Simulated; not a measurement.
**HfZn: a trial structure relaxed**

Aim: relax HfZn from this start, structure listed in a database for this formula (Pm-3m, No. 221), and see where it ends.

Method: DFT r2SCAN, scalar-relativistic, plane waves, PAW.

**1. The structure to begin with**

The structure is cubic, space group Pm-3m (No. 221). The conventional cell has a = 3.275 Å, b = 3.275 Å, c = 3.275 Å, α = 90.00°, β = 90.00°, γ = 90.00°. Around Hf (site symmetry m-3m) lie 8 Zn at 2.84 Å. Zn (site symmetry m-3m) is surrounded by 8 Hf at 2.84 Å.

Coordinates:

```xyz
2
Lattice="3.2751 0.0000 0.0000 0.0000 3.2751 0.0000 0.0000 0.0000 3.2751" Properties=species:S:1:pos:R:3 pbc="T T T"
Hf    1.6376    1.6376    1.6376
Zn    0.0000    0.0000    0.0000
```

**2. Quick check of gap, pressure and forces**

input.yaml reads:

```yaml
crystal:
  lattice:
    - [3.27510484, 0.0, 0.0]
    - [0.0, 3.27510484, 0.0]
    - [0.0, 0.0, 3.27510484]
  atoms:
    - { symbol: Hf, position: [0.5, 0.5, 0.5] }
    - { symbol: Zn, position: [0.0, 0.0, 0.0] }
basis:
  ecutwfc: 500
kpoints:
  mp_grid: { grid: [6, 6, 6] }
hamiltonian:
  xc: r2scan
scf:
  occupations: { method: gaussian, width: 0.1 }
  lower_state_search: "off"
output:
  forces: true
  stress: true
  eigenvalues: true
```

On the command line:

```bash
> dft run input.yaml --threads 1 --pin off --max-ram 2560MiB --backend cpu --events-out ev --progress --plain --runs-dir out
```

Standard output (excerpt; [...] marks lines left out):

```text
[...]
SCF converged after 8 iterations
Free energy (F): -19059.199711 eV
[...]
E sigma→0 (E₀):  -19059.198118 eV
Entropy (-TS):   -0.003187 eV (-1.594 meV/atom)
Fermi energy:    17.281086 eV
[...]
--- Forces (eV/Å), atoms counted from 1 ---
  atom   1  Hf     0.00000000     0.00000000    -0.00000000
  atom   2  Zn    -0.00000000     0.00000000     0.00000000
[...]
--- Stress (GPa, compression-positive) ---
        0.336473      -0.000000      -0.000000
        0.000000       0.336473       0.000000
       -0.000000       0.000000       0.336473
  P = ⅓ Tr σ = 0.3365 GPa (3.365 kbar)
--- Band table (eV; the first three rows and the last of 20) ---
  k-point 0: bands = ["-46.4549", "-14.3220", "-14.3220", "-14.3220", "5.1147", "5.1147", "5.1147", "5.1223", "5.1377", "5.1377", "5.1377", "7.9224", "9.5449", "9.5449", "9.9957", "9.9957", "9.9957", "16.4854", "16.4854", "21.9592", "21.9592", "21.9592", "23.1294"]
[...]
```

Run time: 3.4 s. Hardware: 1 thread of Intel Xeon at 2.70GHz, shared host; peak memory 0.4 GiB.

From the probe: pressure 0.3 GPa, largest force 0.00 eV/Å, gap on this mesh none (metal). The gap decides the next run's mesh: 16×16×16 points.

**3. Relaxing cell and atoms**

Edit input.yaml of step 2 so:

```diff
@@ -11,3 +11,3 @@
 kpoints:
-  mp_grid: { grid: [6, 6, 6] }
+  mp_grid: { grid: [16, 16, 16] }
 hamiltonian:
@@ -16,3 +16,2 @@
   occupations: { method: gaussian, width: 0.1 }
-  lower_state_search: "off"
 output:
@@ -21 +20,6 @@
   eigenvalues: true
+relax:
+  adjacent_minimum: "off"
+  f_tol: 0.01
+  max_steps: 80
+  cell: { stress_tol: 0.05 }
```

On the command line:

```bash
> dft run input.yaml --threads 1 --pin off --max-ram 2560MiB --backend cpu --events-out ev --progress --plain --runs-dir out
```

Standard output (excerpt; [...] marks lines left out):

```text
Warning: RAYON_NUM_THREADS=1 ignored (pool sized by the plan → 1); use --threads N
[...]
Pseudopotentials: kind: paw
Pseudopotential: Hf, paw, valence charge 26, recommended cutoff 500 eV (meta_gga), Hf.paw
Pseudopotential: Zn, paw, valence charge 12, recommended cutoff 500 eV (meta_gga), Zn.paw
Functional definition: r2SCAN
[...]
Crystal: 2 atoms, lattice volume = 35.130 Å³
Basis set: ecut = 500 eV, 895 PW (Γ), exchange–correlation on 96×96×96 points (64 copies of the dense FFT grid, shifted against one another)
Bands: 23, of which v1, the nominal top of the filled ones, is band 19 counted from 1 (18 counted from 0)
Symmetry: 48 space group operations
Space group: Pm-3m (ITA 221), of the structure as read, at distance tolerance 3.3e-5 Å
k-points: 165 of 4096
[...]
  atom   1  Hf     0.00000000     0.00000000     0.00000000
  atom   2  Zn     0.00000000    -0.00000000    -0.00000000
[...]
--- Stress (GPa, compression-positive) ---
       -0.002448      -0.000000      -0.000000
        0.000000      -0.002448      -0.000000
       -0.000000      -0.000000      -0.002448
  P = ⅓ Tr σ = -0.0024 GPa (-0.024 kbar)
--- Band table (eV; the first three rows and the last of 165) ---
[... band rows left out ...]
[...]
--- Relaxed structure (3 steps of the walk, 2 accepted, 1 SCFs on fresh bases) ---
  F+E_penalty+E_count = -19059.20371565 eV   max|allowed force component| = 3.017e-29 eV/Å   (the final SCF, on the basis selected at the relaxed cell)
  cell:  # Å, volume = 35.2549 Å³
    - [3.2789878133781714, 2.728400754548584e-34, -6.419766481290786e-35]
    - [-4.81482486096809e-35, 3.2789878133781714, 0.0]
    - [-6.419766481290786e-35, 0.0, 3.2789878133781714]
  atoms:
    - { symbol: Hf, position: [0.49999999999999994, 0.49999999999999994, 0.49999999999999994] }
    - { symbol: Zn, position: [-1.5042083091428407e-47, -1.6713425657142675e-48, -5.571141885714225e-49] }
```

Wall time 78 s (1 thread of Intel Xeon at 2.70GHz, shared host); peak memory 0.54 GiB.

Step by step:

| step | energy from step 1 (eV/cell) | largest force component (eV/Å) | pressure (GPa) | volume (Å³) |
| --- | --- | --- | --- | --- |
| 1 | 0.0000 | 0.0000 | 0.45 | 35.13 |
| 2 | 0.0002 | 0.0000 | -0.64 | 35.43 |
| 3 | -0.0002 | 0.0000 | 0.00 | 35.25 |
| 4 | -0.0002 | 0.0000 | 0.00 | 35.25 |

Step 1 is the start. Step 4 repeats the geometry before it on a plane-wave basis chosen anew for that cell, so its energy need not be comparable with the rows above. Step 2 was tried and not accepted.

|  | before | after | change |
| --- | --- | --- | --- |
| a (Å) | 3.275 | 3.279 | +0.1 % |
| b (Å) | 3.275 | 3.279 | +0.1 % |
| c (Å) | 3.275 | 3.279 | +0.1 % |
| volume (Å³/atom) | 17.56 | 17.63 | +0.4 % |
| shortest distance (Å) | 2.836 | 2.840 | +0.1 % |
| space group (0.01 Å) | Pm-3m | Pm-3m | same |

Forces and stress were held to the start's 48 operations: a distortion of lower symmetry was not tested.

**4. Variant: basis.precision f64, mp_grid.grid [11, 11, 11], occupations.method tetrahedron_uncorrected, eigensolver.kind davidson, width left out**

input.yaml reads:

```yaml
crystal:
  lattice:
    - [3.2789878134, 0.0, 0.0]
    - [0.0, 3.2789878134, 0.0]
    - [0.0, 0.0, 3.2789878134]
  atoms:
    - { symbol: Hf, position: [0.5, 0.5, 0.5] }
    - { symbol: Zn, position: [0.0, 0.0, 0.0] }
basis:
  ecutwfc: 500
  precision: f64
kpoints:
  mp_grid: { grid: [11, 11, 11] }
hamiltonian:
  xc: r2scan
scf:
  occupations: { method: tetrahedron_uncorrected }
  eigensolver: { kind: davidson }
output:
  forces: true
  eigenvalues: true
  stress: true
```

On the command line:

```bash
> dft run input.yaml --threads 1 --pin off --max-ram 2560MiB --backend cpu --events-out ev --progress --plain --runs-dir out
```

Standard output (excerpt; [...] marks lines left out):

```text
Warning: RAYON_NUM_THREADS=1 ignored (pool sized by the plan → 1); use --threads N
[...]
[... 4 set-up lines as earlier in the session ...]
[...]
davidson cushion auto → on  (no smearing: the cushion is to keep the highest requested band from converging to the state above it; pin scf.eigensolver.cushion to override)
Crystal: 2 atoms, lattice volume = 35.255 Å³
Basis set: ecut = 500 eV, 895 PW (Γ), exchange–correlation on 96×96×96 points (64 copies of the dense FFT grid, shifted against one another)
Bands: 23, of which v1, the nominal top of the filled ones, is band 19 counted from 1 (18 counted from 0)
[... 2 set-up lines as earlier in the session ...]
k-points: 56 of 1331
[...]
SCF iter   1: F=—  HF=-19059.203847 eV  |F-HF|=—  |Δ(HF+E_count)|=         —  Δρ=1.83e-2  dr2=6.30e-2  dr2_τ=2.41e-2  ethr=1.77e-3  ⟨swp⟩=6.0  Hψ=5300  notcnv=0
[...]
SCF iter   8: F=-19059.197241 eV  HF=-19059.197241 eV  |F-HF|=2.27e-8  |Δ(HF+E_count)|=   5.03e-7  Δρ=1.01e-5  dr2=2.73e-8  dr2_τ=1.07e-9  ethr=1.05e-9  ⟨swp⟩=4.0  Hψ=4687  notcnv=0
[...]
SCF converged after 8 iterations
Free energy (F): -19059.197241 eV
[...]
E sigma→0 (E₀):  -19059.197241 eV
Fermi energy:    17.184344 eV
[...]
--- Forces (eV/Å), atoms counted from 1 ---
  atom   1  Hf     0.00000000     0.00000000     0.00000000
  atom   2  Zn    -0.00000000     0.00000000    -0.00000000
[...]
--- Stress (GPa, compression-positive) ---
       -0.110336       0.000000      -0.000000
       -0.000000      -0.110336       0.000000
        0.000000       0.000000      -0.110336
  P = ⅓ Tr σ = -0.1103 GPa (-1.103 kbar)
--- Band table (eV; the first three rows and the last of 56) ---
[... band rows left out ...]
[...]
```

Wall time 9.2 s (1 thread of Intel Xeon at 2.70GHz, shared host); peak memory 0.42 GiB.

```
    run     ending        energy change  pressure (GPa)  gap (eV)  force (eV/Å)  cycles   time
 step 3  converged                    0             0.0      0.00          0.00       -   78 s
variant  converged  +2.6 meV/atom (σ→0)            -0.1      0.00          0.00       8  9.2 s
```

Changing the arithmetic precision, k-point mesh, smearing and solver moves the energy by +2.6 meV/atom (σ→0 values). More than one kind of setting changed, and this run alone doesn't tell their shares apart.

**5. Results**

Formation energies count from the elements, computed with the same settings in runs not shown here.

```
                          quantity                                                                      value
                              cell  a = 3.279 Å, b = 3.279 Å, c = 3.279 Å, α = 90.00°, β = 90.00°, γ = 90.00°
                       space group                                                            Pm-3m (No. 221)
                            volume                                                              17.63 Å³/atom
                   gap on the mesh                                                               none (metal)
formation energy from the elements                                                             -0.236 eV/atom
```

What this shows: The space group stayed Pm-3m, and from the first guess the volume went from 17.56 to 17.63 Å³/atom. With -0.24 eV/atom it lies under the elements, which doesn't yet make it stable against other compounds of them. The runs treat Hf without spin-orbit coupling.
